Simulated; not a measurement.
**Mo2WS6: further runs on a relaxed guess**

This session takes a relaxed cell of Mo2WS6 and sets out to get its elastic tensor and get the carriers' masses.

Computed with an electronic-structure code (DFT PBE, scalar-relativistic, plane waves, PAW, unless a step's input says otherwise).

1 further run of the same task is left out (set aside as unsound or not needed). Runs told in other sessions of the task aren't counted.

**1. Starting point**

The structure is hexagonal, space group P-6m2 (No. 187). The conventional cell has a = 3.186 Å, b = 3.186 Å, c = 23.343 Å, α = 90.00°, β = 90.00°, γ = 120.00°. Around Mo (site symmetry 3m) lie 6 S at 2.41 Å. Around W (site symmetry -6m2) lie 6 S at 2.42 Å. S (site symmetry 3m) is surrounded by 3 Mo at 2.41 Å. S (site symmetry 3m) has 3 W at 2.42 Å in its first shell of neighbours.

As a file:

```xyz
9
Lattice="3.1860 0.0000 0.0000 -1.5930 2.7592 0.0000 0.0000 0.0000 23.3425" Properties=species:S:1:pos:R:3 pbc="T T T"
Mo    0.0000    0.0000   15.5540
Mo    0.0000    0.0000    7.7885
W     0.0000    0.0000    0.0000
S     0.0000    1.8395   17.1162
S     0.0000    1.8395    1.5716
S     0.0000    1.8395    9.3507
S     0.0000    1.8395   21.7709
S     0.0000    1.8395    6.2263
S     0.0000    1.8395   13.9918
```

The cell was relaxed beforehand at this level, from a generated guess; it needn't be the stable form of this composition. At a tolerance of 0.02 Å it has space group P-6m2 (No. 187); it has 22.80 Å³/atom, an uncorrected energy of -0.87 eV/atom over the elements and, on its mesh, gap 1.40 eV.

**2. Elastic constants, atoms relaxed**

Input file input.yaml:

```yaml
crystal:
  lattice:
    - [3.1857911124, 0.0, 0.0]
    - [-1.5928955562, 2.7589760345, 0.0]
    - [0.0, 0.0, 23.3566328879]
  atoms:
    - { symbol: Mo, position: [0.0, 0.0, 0.6664652041] }
    - { symbol: Mo, position: [0.0, 0.0, 0.3335347959] }
    - { symbol: W, position: [0.0, 0.0, 0.0] }
    - { symbol: S, position: [0.3333333333, 0.6666666667, 0.733358238] }
    - { symbol: S, position: [0.3333333333, 0.6666666667, 0.0672956481] }
    - { symbol: S, position: [0.3333333333, 0.6666666667, 0.4004270141] }
    - { symbol: S, position: [0.3333333333, 0.6666666667, 0.9327043519] }
    - { symbol: S, position: [0.3333333333, 0.6666666667, 0.266641762] }
    - { symbol: S, position: [0.3333333333, 0.6666666667, 0.5995729859] }
basis:
  ecutwfc: 420
kpoints:
  mp_grid: { grid: [12, 12, 2] }
hamiltonian:
  xc: pbe
scf:
  occupations: { method: fixed }
output:
  forces: true
  stress: true
  eigenvalues: true
  polarization: {}
elastic:
  mode: relaxed_ion
  stencil: two_point
```

The run is started by

```
$ dft run input.yaml --threads 4 --pin off --max-ram 8192MiB --backend cpu --events-out ev --progress --plain --runs-dir out
```

What it wrote:

```text
Warning: RAYON_NUM_THREADS=4 ignored (pool sized by the plan → 4); use --threads N
Engine: dft, aarch64-unknown-linux-gnu
Pseudopotentials: kind: paw
Pseudopotential: Mo, paw, valence charge 14, recommended cutoff 420 eV (normal), Mo.paw
Pseudopotential: W, paw, valence charge 14, recommended cutoff 420 eV (normal), W.paw
Pseudopotential: S, paw, valence charge 6, recommended cutoff 420 eV (normal), S.paw
Functional definition: PBE
  parameter kappa = 0.804
  parameter beta = 0.06672455060314922
  exchange = pbe_x(kappa = kappa, mu = beta*pi^2/3)
  correlation = pbe_c(beta = beta)
Crystal: 9 atoms, lattice volume = 205.294 Å³
Basis set: ecut = 420 eV, 4051 PW (Γ), exchange–correlation on 48×48×320 points (8 copies of the dense FFT grid, shifted against one another)
Bands: 48, of which v1, the nominal top of the filled ones, is band 39 counted from 1 (38 counted from 0)
Symmetry: 12 space group operations
Space group: P-6m2 (ITA 187), of the structure as read, at distance tolerance 5.9e-5 Å
k-points: 38 of 288 (time reversal used)
Non-local potential: Mo, projectors of the file, l = 0: 3, l = 1: 2, l = 2: 2, l = 3: 1
Non-local potential: W, projectors of the file, l = 0: 3, l = 1: 2, l = 2: 2, l = 3: 1
Non-local potential: S, projectors of the file, l = 0: 2, l = 1: 2, l = 2: 2
PAW form: soft (Blöchl's): semilocal exchange-correlation on the pseudo side does not see the compensation charge
PAW one-centre angular grid: Mo, 590 points (default); XC on 64 Gauss nodes
PAW one-centre angular grid: W, 590 points (default); XC on 64 Gauss nodes
PAW one-centre angular grid: S, 110 points (default); XC on 64 Gauss nodes
Initial density: superposition of atomic densities (neutral atoms: chi_scale 0, normalization atom), corrected by the library's trained network
Initial wavefunctions: pseudopotential atomic-orbital guess
Functional: x = pbe(κ = 0.804, μ = 0.2195149727645171), c = pbe(β = 0.06672455060314922)
SCF iter   1: F=—  HF=-25717.065472 eV  |F-HF|=—  |Δ(HF+E_count)|=         —  Δρ=4.87e-3  dr2=3.12e-2  ethr=1.77e-3  ⟨swp⟩=5.4  Hψ=7220  notcnv=0  defer=175
preconditioner: auto → Resta (q_TF=auto, 2.322 Å⁻¹)  ε∞=6.9  [insulator: Δε(μ)=1.488 eV  Ē_g=7.865 eV  n_scr=34 (ndim 8)  ℏωp=19.0 eV  f_vac=0.221  ε∞_Penn≈6.9]
SCF iter   2: F=—  HF=-25717.073511 eV  |F-HF|=—  |Δ(HF+E_count)|=   8.04e-3  Δρ=2.66e-3  dr2=5.41e-3  ethr=4.00e-5  ⟨swp⟩=2.0  Hψ=2927  notcnv=0  defer=251
SCF iter   3: F=—  HF=-25717.078759 eV  |F-HF|=—  |Δ(HF+E_count)|=   5.25e-3  Δρ=1.17e-3  dr2=2.08e-3  ethr=6.94e-6  ⟨swp⟩=2.0  Hψ=2588  notcnv=0  defer=266
SCF iter   4: F=—  HF=-25717.080025 eV  |F-HF|=—  |Δ(HF+E_count)|=   1.27e-3  Δρ=2.78e-4  dr2=5.72e-4  ethr=2.66e-6  ⟨swp⟩=2.0  Hψ=2598  notcnv=0  defer=266
SCF iter   5: F=—  HF=-25717.079960 eV  |F-HF|=—  |Δ(HF+E_count)|=   6.55e-5  Δρ=1.22e-4  dr2=1.70e-4  ethr=7.33e-7  ⟨swp⟩=2.0  Hψ=2321  notcnv=0  defer=165
SCF iter   6: F=—  HF=-25717.079910 eV  |F-HF|=—  |Δ(HF+E_count)|=   4.96e-5  Δρ=4.41e-5  dr2=3.90e-5  ethr=2.19e-7  ⟨swp⟩=2.0  Hψ=2370  notcnv=0  defer=127
SCF iter   7: F=—  HF=-25717.079909 eV  |F-HF|=—  |Δ(HF+E_count)|=   1.60e-6  Δρ=2.13e-5  dr2=4.52e-6  ethr=5.00e-8  ⟨swp⟩=2.1  Hψ=2525  notcnv=0  defer=112
SCF iter   8: F=—  HF=-25717.079760 eV  |F-HF|=—  |Δ(HF+E_count)|=   1.49e-4  Δρ=9.34e-6  dr2=1.22e-6  ethr=5.80e-9  ⟨swp⟩=2.0  Hψ=2427  notcnv=0  defer=111
SCF iter   9: F=—  HF=-25717.079760 eV  |F-HF|=—  |Δ(HF+E_count)|=   2.96e-7  Δρ=4.54e-6  dr2=1.79e-7  ethr=1.56e-9  ⟨swp⟩=2.0  Hψ=2487  notcnv=0  defer=111
SCF iter  10: F=—  HF=-25717.079760 eV  |F-HF|=—  |Δ(HF+E_count)|=   3.33e-8  Δρ=3.20e-6  dr2=1.28e-7  ethr=2.30e-10  ⟨swp⟩=2.0  Hψ=2417  notcnv=0  defer=111
SCF iter  11: F=—  HF=-25717.079760 eV  |F-HF|=—  |Δ(HF+E_count)|=   3.78e-9  Δρ=8.10e-7  dr2=2.27e-9  ethr=1.64e-10  ⟨swp⟩=2.0  Hψ=2213  notcnv=0  defer=111
SCF iter  12: F=—  HF=-25717.079760 eV  |F-HF|=—  |Δ(HF+E_count)|=   4.18e-9  Δρ=2.49e-7  dr2=2.23e-10  ethr=2.91e-12  ⟨swp⟩=2.2  Hψ=2736  notcnv=0  defer=111
SCF iter  13: F=—  HF=-25717.079760 eV  |F-HF|=—  |Δ(HF+E_count)|=  1.53e-10  Δρ=1.04e-7  dr2=4.46e-11  ethr=2.86e-13 (applied; sched 1.00e-12)  ⟨swp⟩=2.0  Hψ=2737  notcnv=0  defer=111
SCF iter  14: F=—  HF=-25717.079760 eV  |F-HF|=—  |Δ(HF+E_count)|=    0.00e0  Δρ=1.88e-8  dr2=1.40e-12  ethr=5.72e-14 (applied; sched 1.00e-12)  ⟨swp⟩=2.0  Hψ=2671  notcnv=0  defer=111
SCF iter  15: F=—  HF=-25717.079760 eV  |F-HF|=—  |Δ(HF+E_count)|=  1.46e-11  Δρ=1.46e-8  dr2=9.64e-13  ethr=1.79e-15 (applied; sched 1.00e-12)  ⟨swp⟩=3.1  Hψ=3405  notcnv=0  defer=111
SCF iter  16: F=-25717.079760 eV  HF=-25717.079760 eV  |F-HF|=1.09e-11  |Δ(HF+E_count)|=  7.28e-12  Δρ=3.52e-9  dr2=6.76e-14  ethr=1.00e-12  ⟨swp⟩=11.9  Hψ=10043  notcnv=0
SCF 1 converged in 16 iterations: F = -25717.079760 eV  dr2 = 6.76e-14
relax step   1: F+E_penalty+E_count = -25717.07975964 eV  Δ(F+E_penalty+E_count) = +0.000e0 eV  max|allowed force component| = 4.168e-4 eV/Å  Δτ_max = 0.0000 Å  (16 SCF iters, accepted)
[... from here on, the SCF cycles and remarks between the steps are left out, and one step in 2 is shown ...]
relax step   2: F+E_penalty+E_count = -25717.07975966 eV  Δ(F+E_penalty+E_count) = -1.388e-8 eV  max|allowed force component| = 1.432e-4 eV/Å  Δτ_max = 0.0001 Å  (15 SCF iters, accepted)
relax step   1: F+E_penalty+E_count = -25717.07923105 eV  Δ(F+E_penalty+E_count) = +0.000e0 eV  max|allowed force component| = 2.199e-2 eV/Å  Δτ_max = 0.0000 Å  (16 SCF iters, accepted)
relax step   3: F+E_penalty+E_count = -25717.07930855 eV  Δ(F+E_penalty+E_count) = -1.648e-5 eV  max|allowed force component| = 7.510e-4 eV/Å  Δτ_max = 0.0006 Å  (13 SCF iters, accepted)
relax step   5: F+E_penalty+E_count = -25717.07930859 eV  Δ(F+E_penalty+E_count) = -2.252e-9 eV  max|allowed force component| = 5.192e-6 eV/Å  Δτ_max = 0.0001 Å  (11 SCF iters, accepted)
relax step   2: F+E_penalty+E_count = -25717.07930166 eV  Δ(F+E_penalty+E_count) = -5.914e-5 eV  max|allowed force component| = 1.265e-2 eV/Å  Δτ_max = 0.0018 Å  (14 SCF iters, accepted)
relax step   4: F+E_penalty+E_count = -25717.07931897 eV  Δ(F+E_penalty+E_count) = -4.275e-8 eV  max|allowed force component| = 5.360e-5 eV/Å  Δτ_max = 0.0001 Å  (11 SCF iters, accepted)
relax step   1: F+E_penalty+E_count = -25717.07920124 eV  Δ(F+E_penalty+E_count) = +0.000e0 eV  max|allowed force component| = 6.147e-2 eV/Å  Δτ_max = 0.0000 Å  (16 SCF iters, accepted)
relax step   3: F+E_penalty+E_count = -25717.07975602 eV  Δ(F+E_penalty+E_count) = -1.370e-4 eV  max|allowed force component| = 1.247e-4 eV/Å  Δτ_max = 0.0018 Å  (13 SCF iters, accepted)
relax step   5: F+E_penalty+E_count = -25717.07975603 eV  Δ(F+E_penalty+E_count) = -3.416e-9 eV  max|allowed force component| = 8.694e-6 eV/Å  Δτ_max = 0.0000 Å  (10 SCF iters, accepted)
relax step   2: F+E_penalty+E_count = -25717.07961020 eV  Δ(F+E_penalty+E_count) = -4.081e-4 eV  max|allowed force component| = 3.539e-2 eV/Å  Δτ_max = 0.0049 Å  (13 SCF iters, accepted)
relax step   4: F+E_penalty+E_count = -25717.07975287 eV  Δ(F+E_penalty+E_count) = -4.329e-9 eV  max|allowed force component| = 5.509e-6 eV/Å  Δτ_max = 0.0001 Å  (11 SCF iters, accepted)
relax step   2: F+E_penalty+E_count = -25717.07976053 eV  Δ(F+E_penalty+E_count) = -2.708e-4 eV  max|allowed force component| = 2.128e-3 eV/Å  Δτ_max = 0.0034 Å  (13 SCF iters, accepted)
relax step   4: F+E_penalty+E_count = -25717.07976122 eV  Δ(F+E_penalty+E_count) = -4.060e-9 eV  max|allowed force component| = 1.897e-5 eV/Å  Δτ_max = 0.0001 Å  (11 SCF iters, accepted)
relax step   2: F+E_penalty+E_count = -25717.07976053 eV  Δ(F+E_penalty+E_count) = -2.708e-4 eV  max|allowed force component| = 2.128e-3 eV/Å  Δτ_max = 0.0034 Å  (13 SCF iters, accepted)
relax step   4: F+E_penalty+E_count = -25717.07976122 eV  Δ(F+E_penalty+E_count) = -4.049e-9 eV  max|allowed force component| = 1.895e-5 eV/Å  Δτ_max = 0.0001 Å  (11 SCF iters, accepted)
[... 13 lines left out ...]
SCF 37 converged in 12 iterations: F = -25717.079761 eV  dr2 = 1.96e-14
NSCF: frozen V_eff on 88 k-points
NSCF: frozen V_eff on 164 k-points
NSCF: frozen V_eff on 41 k-points
NSCF: frozen V_eff on 57 k-points
SCF converged after 11 iterations
Free energy (F): -25717.079760 eV
Harris-Foulkes:  -25717.079760 eV  (|F-HF|=3.64e-12)
Internal energy: -25717.079760 eV  (E = F + TS)
E sigma→0 (E₀):  -25717.079760 eV
Fermi energy:    7.113146 eV
--- Per-component energies (eV) ---
  E_band       = -775.673378
  E_kinetic    = 1974.788635
  E_local      = -9467.455400  (includes V_loc(G=0)·N_el)
  E_nonlocal   = 455.372032
  E_hartree    = 3963.099257
  E_xc         = -1217.724824
  E_vxc        = -1223.021932  (∫ρ·V_xc dr)
  E_paw        = -18565.997530  (= ΣΔE_a)
  E_vpaw       = -441.555251  (= ΣTr[D̂ρ^β])
  E_aug_tail   = 0.000023  (compensation charges beyond the density's cutoff)
  E_ewald      = -2859.161953
  E_smearing   = -0.000000  (= −TS)
  E_closure    = 0.000000  (closes the sum)
  Σ components = -25717.079760   (vs F -25717.079760, Δ=0.00e0)
--- Forces (eV/Å), atoms counted from 1 ---
  atom   1  Mo     0.00000000    -0.00000000    -0.00003752
  atom   2  Mo     0.00000000    -0.00000000     0.00003752
  atom   3  W     -0.00000000     0.00000000    -0.00000000
  atom   4  S      0.00000000    -0.00000000     0.00004092
  atom   5  S      0.00000000    -0.00000000     0.00001576
  atom   6  S      0.00000000    -0.00000000     0.00002442
  atom   7  S     -0.00000000    -0.00000000    -0.00001576
  atom   8  S      0.00000000    -0.00000000    -0.00004092
  atom   9  S      0.00000000    -0.00000000    -0.00002442
  max |Σ_I F_I| component: 1.16e-16 eV/Å
--- Stress (GPa, compression-positive) ---
        0.001458       0.000000      -0.000000
        0.000000       0.001458       0.000000
       -0.000000       0.000000       0.001125
  P = ⅓ Tr σ = 0.0013 GPa (0.013 kbar)
--- Band table (eV; the first three rows and the last of 38) ---
[... 4 lines left out ...]
--- Elastic constants: 3 strain directions × 2 members + reference (group order 12) ---
  dense FFT box of the reference and of every strained cell: 24×24×160
  strains applied: 11, 33, 23; error gains: componentwise 1.00 (the most a stress slope's error grows in a printed constant), spectral 1.41 (1 for all six strains in a standard setting)
  reference relaxed by the batch: 3 steps; max|allowed force component| 4.17e-4 eV/Å at the deck's positions, 4.10e-5 at the last accepted step, 4.09e-5 by the solve of record
  largest displacement 1.8e-4 Å; the constants are those of the deck's cell at these positions:
  atoms:
    - { symbol: Mo, position: [8.819316983929501e-22, -2.878355989888598e-17, 0.6664587030570611] }
    - { symbol: Mo, position: [-8.819316983991131e-22, -2.878355989888598e-17, 0.33354129694293905] }
    - { symbol: W, position: [0.0, -2.8783559898885975e-17, 6.447146546762579e-23] }
    - { symbol: S, position: [0.33333333333333337, 0.6666666666666667, 0.7333505914264192] }
    - { symbol: S, position: [0.33333333333333337, 0.6666666666666667, 0.06729530226809155] }
    - { symbol: S, position: [0.33333333333333337, 0.6666666666666667, 0.4004332958496555] }
    - { symbol: S, position: [0.33333333333333337, 0.6666666666666667, 0.9327046977319086] }
    - { symbol: S, position: [0.33333333333333337, 0.6666666666666667, 0.26664940857358094] }
    - { symbol: S, position: [0.33333333333333337, 0.6666666666666667, 0.5995667041503445] }
  C = ∂σ_k/∂η_j (tension-positive GPa; Voigt order 11 22 33 23 13 12):
       174.860     41.302      0.400     -0.000     -0.000      0.000
        41.302    174.860      0.400     -0.000     -0.000      0.000
         0.406      0.406      1.819      0.000     -0.000     -0.000
         0.000      0.000     -0.000     -0.074     -0.000      0.000
        -0.000      0.000     -0.000      0.000     -0.074      0.000
         0.000     -0.000      0.000      0.000      0.000     66.779
  reference stress σ⁰ (GPa):     -0.001     -0.001     -0.001     -0.000      0.000     -0.000
  C* (energy form; C + prestress term) asymmetry max|C*_kj − C*_jk| = 7.249e-3 GPa — a small one proves nothing (zero by symmetry where the batch's group is 432, −43m or m−3m); a large one is finite-difference/SCF noise where every solve meets its electron count
  moduli (Voigt/Reuss/Hill, GPa): K = 48.42/1.80/25.11   G = 33.95/-0.19/16.88   E = 41.37   ν = 0.225
  mechanically stable: NO (min eigenvalue of sym C = -0.07 GPa)
  the cell is mechanically unstable, and its weakest contacts join parallel layers: if it is meant as a slab among its images, read the layer's verdict in place of the crystal's
  the layer in its plane, per area (N/m: the tensor there times 23.3566 Å, the cell's volume per area; the error gains are the tensor's), 1 along (1.000, 0.000, 0.000), 2 along (-0.000, 1.000, 0.000):
    of the cell's 3 layers together, so a stiff one can hide an unstable one:
    C11 = 408.41   C22 = 408.41   C12 = 96.47   C66 = 155.97   C16 = 0.00   C26 = 0.00
  moduli of the layer (Voigt/Reuss/Hill, N/m): K = 252.44/252.44/252.44   G = 155.97/155.97/155.97   E = 385.63   ν = 0.236
  mechanically stable in its plane: yes (min eigenvalue of those constants = 155.97 N/m; a buckling out of the plane is not judged)
  e, the proper piezoelectric tensor (elastic.mode: relaxed_ion; C/m²; rows x y z; Voigt order 11 22 33 23 13 12):
       0.00000   -0.00000    0.00000    0.00000   -0.00000    0.41452
       0.41452   -0.41452   -0.00000   -0.00000   -0.00000    0.00000
      -0.00000    0.00000   -0.00000    0.00000    0.00000   -0.00000
  ±, each entry's uncertainty from the finite density of the strings (C/m²), an estimate: the size of the correction for it that the entry includes:
       0.00000    0.00000    0.00000    0.00000    0.00000    0.00471
       0.00471    0.00471    0.00000    0.00000    0.00000    0.00000
       0.00000    0.00000    0.00000    0.00000    0.00000    0.00000
  the group's symmetry takes up to 1.8e-6 C/m² out of the measured responses: error of the strings' finite density and of the mesh across them, as far as it breaks the symmetry (raise kpoints.mp_grid and any string_points); the largest step of a string from the reference is 0.033 rad
  strain η (Voigt 11):  stress-route row diagonal C_11 = 174.86 GPa, energy-path curvature d²(F+E_count+ΔE)/dδ²/Ω₀ = 174.86 GPa
         δ    σ_11 (GPa)             F (eV)   n_scf  n_hpsi   n_pw
    -2.000e-3      -0.3539      -25717.0793086      12   81736   4035   relax 5 steps, max|allowed force component| 5.19e-6 eV/Å
     2.000e-3       0.3456      -25717.0793190      12   81408   4057   relax 5 steps, max|allowed force component| 1.59e-5 eV/Å
  strain η (Voigt 33):  stress-route row diagonal C_33 = 1.82 GPa, energy-path curvature d²(F+E_count+ΔE)/dδ²/Ω₀ = 1.84 GPa
         δ    σ_33 (GPa)             F (eV)   n_scf  n_hpsi   n_pw
    -2.000e-3      -0.0047      -25717.0797560      12   36272   4049   relax 5 steps, max|allowed force component| 8.69e-6 eV/Å
     2.000e-3       0.0026      -25717.0797529      12   36486   4075   relax 4 steps, max|allowed force component| 5.51e-6 eV/Å
  strain η (Voigt 23):  stress-route row diagonal C_44 = -0.07 GPa, energy-path curvature d²(F+E_count+ΔE)/dδ²/Ω₀ = -0.07 GPa
         δ    σ_23 (GPa)             F (eV)   n_scf  n_hpsi   n_pw
    -2.000e-3       0.0001      -25717.0797612      12   81487   4055   relax 4 steps, max|allowed force component| 1.90e-5 eV/Å
     2.000e-3      -0.0001      -25717.0797612      12   81529   4055   relax 4 steps, max|allowed force component| 1.89e-5 eV/Å
--- Formal polarisation (Berry phase): one branch of a lattice of values; only differences between neighbouring runs are physical ---
  axis  mesh            electronic          ionic      p = total  spread (rad)  least overlap  resolved gap  δp at fixed H ≤   (phases in cycles; p mod 2; gap in eV; gap and δp judge the states as solved, not the mesh's step, its correction or the SCF's stop)
  b1    12×12×2        -0.00000000    12.00000000    12.00000000      3.362413         0.9134        1.4282           3.2e-5
  b2    12×12×2        -0.00000000    24.00000000    24.00000000      3.362413         0.9134        1.4282           3.2e-5
  b3    12×12×2         0.00000000    32.00000000    32.00000000      0.000000         0.9852        1.4282           3.8e-6
  quantum along a1:   0.03103644 e/Å² =    49.725851 µC/cm²
  quantum along a2:   0.03103644 e/Å² =    49.725851 µC/cm²
  quantum along a3:   0.22754368 e/Å² =   364.565162 µC/cm²
  P = (  0.00000000,   0.32254010,   3.64069883) e/Å² = (    0.000000,   516.766205,  5833.042593) µC/cm²  (mod the quanta)
```

Run time: 27 min. Hardware: 4 threads of Arm Neoverse N1, shared host; peak memory 1.4 GiB.

Proper relaxed-ion piezoelectric tensor e (C/m²; columns xx yy zz yz xz xy; signs follow the cell's orientation):

```
x    0.000  0.000  0.000  0.000  0.000  0.414
y    0.414 -0.414  0.000  0.000  0.000  0.000
z    0.000  0.000  0.000  0.000  0.000  0.000
```

[end of part 1 of 2]
